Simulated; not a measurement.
# BGe (quartet): correlated methods under varied settings at distance Ge1–B2 = 3.661 Å

Aim: run BGe (quartet) at one geometry under a spread of methods and options, and see what each costs and gives.

Method: the settings change from run to run; program: unnamed code, Gaussian basis.

16 further runs of the same task are left out: 1 for a known fault of the program, 11 that didn't finish, 4 set aside as unsound or not needed.

**1. The system**

The geometry derives from a PBE0/def2-TZVP stationary point (not a proven minimum). One bond is set to the value named and the two fragments are kept rigid. No spin-orbit coupling is included. The filled d shell of Ge may be among the frozen orbitals whatever the setting's name suggests; the logs give the count.

2 atoms, charge 0, spin multiplicity 4.

Atoms are counted from 1 here; the program's logs count them from 0.

No contacts short enough for the rule that draws bonds.

As a file:

```
Ge    0.0000    0.0000    0.0000
B     0.0000    0.0000    3.6610
```

**2. CCSD(T) on ROHF/6-31G**

in.yaml

```yaml
crystal:
  periodic: [false, false, false]
  atoms:
    - {symbol: Ge, position_ang: [0.000000, 0.000000, 0.000000]}
    - {symbol: B, position_ang: [0.000000, 0.000000, 3.661000]}
basis:
  gaussian: {orbitals: 6-31G, fitting: {mean_field: def2-universal-jkfit}}
magnetization: {spin_polarized: false, initial_magnetization: 3}
correlation: {method: ccsd_t, electrons: outside_noble_gas}
output: {forces: true}
```

Started as:

```console
$ dft run in.yaml --threads 1 --pin off --events-out ev --progress --plain --max-ram 2393MiB
```

The program printed, cut to the lines that bear on the results:

```text
Functional definition: HF
  name "HF"
  cite "Fock, Z. Phys. 61, 126 (1930) doi:10.1007/BF01340294"
  parent pbe
[...]
341 factors; integrals over basis functions are off by at most 3.3e-3 eV
[...]
mean field -57130.73189090 eV, -2099.5156723898 hartree, gradient 2.2e-6 eV, S^2 3.750000; 22 other end points of the search recorded, 0 dependent functions left out
[...]
determinant -57130.73189090 eV, -2099.5156723898 hartree, with singles and doubles -57132.65195927 eV, -2099.5862336007 hartree
determinant -57130.55953400 eV, -2099.5093383905 hartree, with singles and doubles -57132.45121562 eV, -2099.5788564077 hartree
determinant -57130.51258786 eV, -2099.5076131516 hartree, with singles and doubles -57132.37706617 eV, -2099.5761314658 hartree
determinant -57130.49584930 eV, -2099.5069980210 hartree, with singles and doubles -57132.35164607 eV, -2099.5751972942 hartree
determinant -57130.25798095 eV, -2099.4982565203 hartree, with singles and doubles -57132.11390822 eV, -2099.5664605894 hartree
determinant -57130.73189090 eV, -2099.5156723898 hartree, with singles and doubles -57132.66208877 eV, -2099.5866058530 hartree
determinant -57130.55953400 eV, -2099.5093383905 hartree, with singles and doubles -57132.47162572 eV, -2099.5796064650 hartree
determinant -57130.51258786 eV, -2099.5076131516 hartree, with singles and doubles -57132.37510654 eV, -2099.5760594507 hartree
determinant -57130.49584930 eV, -2099.5069980210 hartree, with singles and doubles -57132.35015803 eV, -2099.5751426097 hartree
determinant -57130.25798095 eV, -2099.4982565203 hartree, with singles and doubles -57132.11423828 eV, -2099.5664727190 hartree
15 core orbitals not correlated: weight in the atoms' cores, before any rotation towards them, 1.000 or more for the frozen orbitals, at most 0.000 for the correlated occupied ones
reference -57130.73189090 eV, -2099.5156723898 hartree; 5, 2 occupied and 18, 21 virtual orbitals, 341 factors
second order -1.13108515 eV of doubles, -0.01399191 eV of singles
cycle   1  -1.93019777 eV  change    9.9e-8 eV  update   3.2e-6
[...]
cycle   9  -1.93019771 eV  change    7.0e-8 eV  update   7.5e-8
perturbative correction -0.03384637 eV, -0.0012438313 hartree
[...]
Total energy: -57132.69593499 eV, -2099.5878496786 hartree
Atom 0 at     0.000000     0.000000     0.000000 Å, force    -0.000000    -0.000000     0.568394 eV/Å
Atom 1 at     0.000000     0.000000     3.661000 Å, force     0.000000     0.000000    -0.568394 eV/Å
Dipole moment:     0.000000     0.000000     0.293490 e Å
```

It took 15 s on 1 thread of Arm Neoverse N1, shared host.

From the report: correlation -1.9640 eV; T1 0.033; largest double amplitude 0.12.

**3. NEVPT4(SD)(7,6)/STO-3G**

in.yaml

```yaml
crystal:
  periodic: [false, false, false]
  atoms:
    - {symbol: Ge, position_ang: [0.000000, 0.000000, 0.000000]}
    - {symbol: B, position_ang: [0.000000, 0.000000, 3.661000]}
basis:
  gaussian: {orbitals: STO-3G, fitting: {mean_field: def2-universal-jkfit}}
magnetization: {spin_polarized: false, initial_magnetization: 3}
correlation: {method: fic_nevpt4_sd, electrons: valence, active_space: {window: {electrons: 7, orbitals: 6}, states: [{multiplicity: 4, weights: [1, 1, 1]}]}}
```

The command is unchanged.

The program printed, cut to the lines that bear on the results:

```text
Functional definition: HF
  name "HF"
  cite "Fock, Z. Phys. 61, 126 (1930) doi:10.1007/BF01340294"
  parent pbe
[...]
341 factors; integrals over basis functions are off by at most 1.6e-2 eV
[...]
mean field -56485.10187695 eV, -2075.7892070009 hartree, gradient 1.9e-6 eV, S^2 3.750000; 22 other end points of the search recorded, 0 dependent functions left out
reference -56485.10187695 eV, -2075.7892070009 hartree; 20, 17 occupied and 3, 6 virtual orbitals, 341 factors
state -56485.42201787 eV, -2075.8009719624 hartree
state -56485.41043429 eV, -2075.8005462737 hartree
state -56485.36847442 eV, -2075.7990042770 hartree
state -56485.42201787 eV, -2075.8009719624 hartree; corrected -56486.22169491 eV, -2075.8303595519 hartree
state -56485.41043429 eV, -2075.8005462737 hartree; corrected -56486.21051483 eV, -2075.8299486913 hartree
state -56485.36847442 eV, -2075.7990042770 hartree; corrected -56486.17450544 eV, -2075.8286253705 hartree
Total energy: -56486.20223839 eV, -2075.8296445379 hartree
```

Wall time 6.5 s (1 thread of Arm Neoverse N1, shared host).

From the report: 45 determinants; active occupations (of the averaged states) 2.00, 1.96, 1.00, 0.68, 0.68, 0.68.

**4. MP2 on UHF/cc-pVDZ**

in.yaml

```yaml
crystal:
  periodic: [false, false, false]
  atoms:
    - {symbol: Ge, position_ang: [0.000000, 0.000000, 0.000000]}
    - {symbol: B, position_ang: [0.000000, 0.000000, 3.661000]}
basis:
  gaussian: {orbitals: cc-pVDZ}
magnetization: {spin_polarized: true, initial_magnetization: 3}
correlation: {method: mp2, electrons: outside_noble_gas}
output: {forces: true}
```

Launched as before.

The program printed, cut to the lines that bear on the results:

```text
Functional definition: HF
  name "HF"
  cite "Fock, Z. Phys. 61, 126 (1930) doi:10.1007/BF01340294"
  parent pbe
[...]
462 factors; integrals over basis functions are off by at most 3.6e-4 eV
[...]
mean field -57139.20860651 eV, -2099.8271859427 hartree, gradient 2.2e-6 eV, S^2 3.766142; 15 other end points of the search recorded, 0 dependent functions left out
15 core orbitals not correlated: weight in the atoms' cores, before any rotation towards them, 1.000 or more for the frozen orbitals, at most 0.000 for the correlated occupied ones
reference -57139.20860651 eV, -2099.8271859427 hartree; 5, 2 occupied and 21, 24 virtual orbitals, 462 factors
second order -2.14072202 eV of doubles, -0.00000000 eV of singles
[...]
Total energy: -57141.34932854 eV, -2099.9058560260 hartree
Atom 0 at     0.000000     0.000000     0.000000 Å, force     0.000000     0.000000     0.328253 eV/Å
Atom 1 at     0.000000     0.000000     3.661000 Å, force    -0.000000    -0.000000    -0.328253 eV/Å
Dipole moment:    -0.000000    -0.000000     0.182403 e Å
```

Run time: 7.5 s. Hardware: 1 thread of Arm Neoverse N1, shared host.

From the report: ⟨S²⟩ of the determinant 3.766 (pure quartet: 3.75).

**5. MP2 on ROHF/cc-pVDZ**

in.yaml

```yaml
crystal:
  periodic: [false, false, false]
  atoms:
    - {symbol: Ge, position_ang: [0.000000, 0.000000, 0.000000]}
    - {symbol: B, position_ang: [0.000000, 0.000000, 3.661000]}
basis:
  gaussian: {orbitals: cc-pVDZ}
magnetization: {spin_polarized: false, initial_magnetization: 3}
hamiltonian: {pseudopotentials: {relativity: scalar}}
correlation: {method: mp2, electrons: valence}
```

Same command.

The program printed, cut to the lines that bear on the results:

```text
Functional definition: HF
  name "HF"
  cite "Fock, Z. Phys. 61, 126 (1930) doi:10.1007/BF01340294"
  parent pbe
[...]
462 factors; integrals over basis functions are off by at most 3.6e-4 eV
[...]
mean field -57604.99459238 eV, -2116.9445052024 hartree, gradient 2.5e-6 eV, S^2 3.750000; 17 other end points of the search recorded, 0 dependent functions left out
[...]
10 core orbitals not correlated: weight in the atoms' cores, before any rotation towards them, 1.000 or more for the frozen orbitals, at most 0.000 for the correlated occupied ones
reference -57604.99459238 eV, -2116.9445052024 hartree; 10, 7 occupied and 21, 24 virtual orbitals, 462 factors
second order -2.60773659 eV of doubles, -0.11508520 eV of singles
Total energy: -57607.71741417 eV, -2117.0445670575 hartree
Relativity: scalar
```

It took 10 s on 1 thread of Arm Neoverse N1, shared host.

**6. CISD/cc-pVDZ**

in.yaml

```yaml
crystal:
  periodic: [false, false, false]
  atoms:
    - {symbol: Ge, position_ang: [0.000000, 0.000000, 0.000000]}
    - {symbol: B, position_ang: [0.000000, 0.000000, 3.661000]}
basis:
  gaussian: {orbitals: cc-pVDZ, point_charges: [{charge: 0.50, position_ang: [4.468, 0.533, -0.132]}]}
magnetization: {spin_polarized: false, initial_magnetization: 3}
correlation: {active_space: {ras: {orbitals: [7, 3, 21], electrons: 17, max_holes: 2, max_particles: 2}, fixed_orbitals: true}}
scf: {lower_state_search: full}
```

Same command.

The program printed, cut to the lines that bear on the results:

```text
Functional definition: HF
  name "HF"
  cite "Fock, Z. Phys. 61, 126 (1930) doi:10.1007/BF01340294"
  parent pbe
[...]
462 factors; integrals over basis functions are off by at most 3.6e-4 eV
[...]
mean field -57139.11445974 eV, -2099.8237261128 hartree, gradient 2.2e-6 eV, S^2 3.750000; 20 other end points of the search recorded, 0 dependent functions left out
reference -57139.11445974 eV, -2099.8237261128 hartree; 20, 17 occupied and 21, 24 virtual orbitals, 462 factors
state -57142.64825970 eV, -2099.9535908658 hartree
Total energy: -57142.64825970 eV, -2099.9535908658 hartree
```

Wall time 39 s (1 thread of Arm Neoverse N1, shared host).

From the report: 283,753 determinants.

**7. CCSD on UHF/def2-SVP**

in.yaml

```yaml
crystal:
  periodic: [false, false, false]
  atoms:
    - {symbol: Ge, position_ang: [0.000000, 0.000000, 0.000000]}
    - {symbol: B, position_ang: [0.000000, 0.000000, 3.661000]}
basis:
  gaussian: {orbitals: def2-SVP, point_charges: [{charge: 0.50, position_ang: [3.836, 0.975, -0.798]}]}
magnetization: {spin_polarized: true, initial_magnetization: 3}
hamiltonian: {pseudopotentials: {relativity: scalar}}
correlation: {method: ccsd, electrons: all}
scf: {omitted_lower_state_checks: [cluster_reference]}
output: {forces: true}
```

Launched as before.

The program printed, cut to the lines that bear on the results:

```text
Functional definition: HF
  name "HF"
  cite "Fock, Z. Phys. 61, 126 (1930) doi:10.1007/BF01340294"
  parent pbe
[...]
457 factors; integrals over basis functions are off by at most 2.5e-4 eV
[...]
mean field -57598.65327466 eV, -2116.7114660745 hartree, gradient 2.8e-6 eV, S^2 3.764701; 17 other end points of the search recorded, 0 dependent functions left out
reference -57598.65327466 eV, -2116.7114660745 hartree; 20, 17 occupied and 26, 29 virtual orbitals, 457 factors
second order -6.64449140 eV of doubles, -0.00000000 eV of singles
cycle   1  -6.67629686 eV  change   -3.2e-2 eV  update   8.9e-2
[...]
cycle  41  -7.20159210 eV  change    9.9e-9 eV  update   5.8e-8
[...]
Total energy: -57605.85486677 eV, -2116.9761197029 hartree
Relativity: scalar
Atom 0 at     0.000000     0.000000     0.000000 Å, force     0.077960     0.019815     0.367595 eV/Å
Atom 1 at     0.000000     0.000000     3.661000 Å, force     0.002896     0.000736    -0.387179 eV/Å
Dipole moment:    -0.117965    -0.029983     0.275330 e Å
Checks for a lower state left out: cluster_reference
```

Run time: 72 s. Hardware: 1 thread of Arm Neoverse N1, shared host.

From the report: ⟨S²⟩ of the determinant 3.765 (pure quartet: 3.75); correlation -7.2016 eV; T1 0.009; largest double amplitude 0.11.

**8. The runs in one table**

Where basis and cores are those of an earlier FCI/cc-pVDZ run (-57142.5757 eV), and the state is the same kind, the miss against it is given.

```
                                                       level         correlated  functions  energy (eV)  from FCI (meV)   time
                                       CCSD(T) on ROHF/6-31G  outside noble gas         38  -57132.6959                   15 s
             NEVPT4(SD)(7,6)/STO-3G (mean of several states)            valence         23  -56486.2022                  6.5 s
                                          MP2 on UHF/cc-pVDZ  outside noble gas         41  -57141.3493          1226.4  7.5 s
                        MP2 on ROHF/cc-pVDZ (relativity set)            valence         41  -57607.7174                   10 s
                        CISD/cc-pVDZ (beside a point charge)            valence         41  -57142.6483                   39 s
CCSD on UHF/def2-SVP (beside a point charge, relativity set)                all         46  -57605.8549                   72 s
```

**9. Results**

| quantity | value |
| --- | --- |
| runs | 6 |
| quickest | NEVPT4(SD)(7,6)/STO-3G (mean of several states), 6.5 s |
| slowest | CCSD on UHF/def2-SVP (beside a point charge, relativity set), 72 s |

In words: Total energies in different bases, with other cores or another treatment of relativity can't be set against each other. CCSD on UHF/def2-SVP (beside a point charge, relativity set) took 11 times as long as NEVPT4(SD)(7,6)/STO-3G (mean of several states); the jobs differ in more than the method.
